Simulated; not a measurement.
# Molecular dynamics of CsLiSO4

Input file:

```yaml
crystal:
  lattice:
    - [5.498662, 0.0, 0.0]
    - [0.0, 9.160102, 0.0]
    - [-5.456027, 0.0, 9.491181]
  atoms:
    - { symbol: Cs, position: [0.94373618, 0.50170203, 0.22175689] }
    - { symbol: Cs, position: [-0.00514692, -0.00621454, 0.26293857] }
    - { symbol: Cs, position: [0.03667698, 0.5019953, 0.78675828] }
    - { symbol: Cs, position: [0.9371573, 0.9979326, 0.71183967] }
    - { symbol: Li, position: [0.34377106, 0.84359045, 0.11019555] }
    - { symbol: Li, position: [0.72469801, 0.36050521, 0.38868309] }
    - { symbol: Li, position: [0.70227181, 0.17067121, 0.90758168] }
    - { symbol: Li, position: [0.19310897, 0.64009999, 0.52475983] }
    - { symbol: S, position: [0.6521605, 0.71137542, 0.42389943] }
    - { symbol: S, position: [0.32261301, 0.20250059, 0.0831314] }
    - { symbol: S, position: [0.30061571, 0.28782234, 0.56436209] }
    - { symbol: S, position: [0.67706296, 0.78392976, 0.90273994] }
    - { symbol: O, position: [0.42519672, 0.78118146, 0.45701079] }
    - { symbol: O, position: [0.53584972, 0.25553205, 0.04778364] }
    - { symbol: O, position: [0.54594305, 0.23734679, 0.56395267] }
    - { symbol: O, position: [0.50769446, 0.71686234, 0.95334611] }
    - { symbol: O, position: [0.59911673, 0.95279414, 0.85631434] }
    - { symbol: O, position: [0.26681045, 0.45417674, 0.55667475] }
    - { symbol: O, position: [0.32349766, 0.03273393, 0.0749391] }
    - { symbol: O, position: [0.63740687, 0.54370863, 0.44114803] }
    - { symbol: O, position: [0.95553229, 0.79492143, 0.01487854] }
    - { symbol: O, position: [0.03779827, 0.23736295, 0.44324162] }
    - { symbol: O, position: [0.04684855, 0.26937497, 0.9709206] }
    - { symbol: O, position: [0.93067037, 0.7657025, 0.52706676] }
    - { symbol: O, position: [0.62675504, 0.71481502, 0.77522858] }
    - { symbol: O, position: [0.34375723, 0.23823257, 0.71851874] }
    - { symbol: O, position: [0.4409328, 0.2623499, 0.23259847] }
    - { symbol: O, position: [0.59611747, 0.776276, 0.28625806] }
basis:
  ecutwfc: 420.0
kpoints:
  mp_grid: { grid: [2, 1, 1] }
hamiltonian:
  xc: pbesol
scf:
  occupations: { method: fermi_dirac, width: 0.05 }
  lower_state_search: "off"
md:
  timestep: 1
  n_steps: 220
  ensemble: nvt_langevin
  temperature: 1950.0
  initial_velocities: maxwell_boltzmann
  seed: 980110
  friction: 0.005
```

Command:

```bash
$ dft run input.yaml --threads 1 --pin off --max-ram 3072MiB --backend cpu --events-out ev --progress --plain --runs-dir out
```

It goes on from the last frame of an earlier run, with new velocities.

Output, in part (step lines):

```
md step     0: t =     0.00 fs  T =  1880.4 K  F+E_penalty+E_count = -35678.39118776 eV  E_kin = 6.805539 eV  (10 SCF iters)
md step     1: t =     1.00 fs  T =  1874.0 K  F+E_penalty+E_count = -35678.50294161 eV  E_kin = 6.782446 eV  (9 SCF iters)
md step     2: t =     2.00 fs  T =  1963.3 K  F+E_penalty+E_count = -35678.62412874 eV  E_kin = 7.105826 eV  (9 SCF iters)
md step     3: t =     3.00 fs  T =  1939.2 K  F+E_penalty+E_count = -35678.76016388 eV  E_kin = 7.018558 eV  (9 SCF iters)
md step     4: t =     4.00 fs  T =  2013.9 K  F+E_penalty+E_count = -35678.93698357 eV  E_kin = 7.288933 eV  (9 SCF iters)
md step     5: t =     5.00 fs  T =  2055.2 K  F+E_penalty+E_count = -35679.13590777 eV  E_kin = 7.438255 eV  (7 SCF iters)
md step     6: t =     6.00 fs  T =  2112.8 K  F+E_penalty+E_count = -35679.30137024 eV  E_kin = 7.646961 eV  (6 SCF iters)
md step     7: t =     7.00 fs  T =  2193.5 K  F+E_penalty+E_count = -35679.39668410 eV  E_kin = 7.938838 eV  (7 SCF iters)
[... lines left out ...]
md step   220: t =   220.00 fs  T =  1774.4 K  F+E_penalty+E_count = -35675.38708217 eV  E_kin = 6.422007 eV  (10 SCF iters)
```

The steps, from the saved trajectory:

| time (fs) | T (K) | potential energy less start (eV) |
| --- | --- | --- |
| 0.0 | 1880 | 0.000 |
| 7.0 | 2193 | -1.005 |
| 14.0 | 1642 | 0.685 |
| 21.0 | 1717 | 0.106 |
| 28.0 | 2072 | -0.825 |
| 35.0 | 1733 | -0.111 |
| 42.0 | 1371 | 1.100 |
| 49.0 | 1681 | 0.013 |
| 56.0 | 1694 | 0.321 |
| 63.0 | 1740 | 0.363 |
| 70.0 | 1768 | 0.044 |
| 77.0 | 1518 | 1.259 |
| 84.0 | 1688 | 0.558 |
| 91.0 | 1382 | 1.766 |
| 98.0 | 1677 | 1.029 |
| 105.0 | 1736 | 1.228 |
| 112.0 | 1452 | 2.250 |
| 119.0 | 1527 | 1.926 |
| 126.0 | 1536 | 1.669 |
| 133.0 | 1706 | 1.700 |
| 140.0 | 1786 | 1.532 |
| 147.0 | 1557 | 2.909 |
| 154.0 | 1750 | 2.377 |
| 161.0 | 1730 | 2.703 |
| 168.0 | 1914 | 2.602 |
| 175.0 | 1729 | 3.061 |
| 182.0 | 1621 | 3.419 |
| 189.0 | 2047 | 2.188 |
| 196.0 | 1816 | 3.322 |
| 203.0 | 1675 | 4.085 |
| 210.0 | 2014 | 2.280 |
| 217.0 | 1875 | 2.932 |

All steps were run. The mean temperature of the second half is 11 % below the set value. A run of 0.22 ps of so small a system gives no equilibrium averages. Limits of this set-up: coarse k mesh.

Mean squared displacements from the first frame to the last, about the centre of mass: Cs 0.49 Å², Li 0.38 Å², S 0.41 Å², O 1.09 Å².

Last frame:

```xyz
28
Lattice="5.4987 0.0000 0.0000 0.0000 9.1601 0.0000 -5.4560 0.0000 9.4912" Properties=species:S:1:pos:R:3
Cs 4.569 5.026 1.847
Cs -1.294 -0.590 2.640
Cs -3.991 3.753 7.717
Cs 0.733 8.554 7.327
Li 1.371 7.721 1.094
Li 1.814 2.045 4.386
Li -1.475 1.253 9.125
Li -1.726 5.724 5.207
S 1.806 6.143 4.028
S 1.111 1.973 1.584
S -1.051 2.010 5.587
S -1.790 7.268 8.814
O 0.533 5.623 4.707
O 2.246 2.312 0.655
O 0.428 1.791 5.598
O -2.730 6.439 9.585
O -2.446 8.534 8.651
O -1.291 3.122 6.626
O 1.576 0.597 2.224
O 2.729 4.870 3.815
O 5.116 7.562 -0.017
O -1.536 2.512 4.176
O -5.537 1.713 10.067
O 2.580 7.155 4.989
O -1.712 6.280 7.563
O -1.777 0.829 6.231
O 0.872 2.969 2.865
O 1.371 6.842 2.777
```

The run took 24 min on 1 thread of Arm Neoverse V1, on a shared host, peak memory 0.8 GiB.
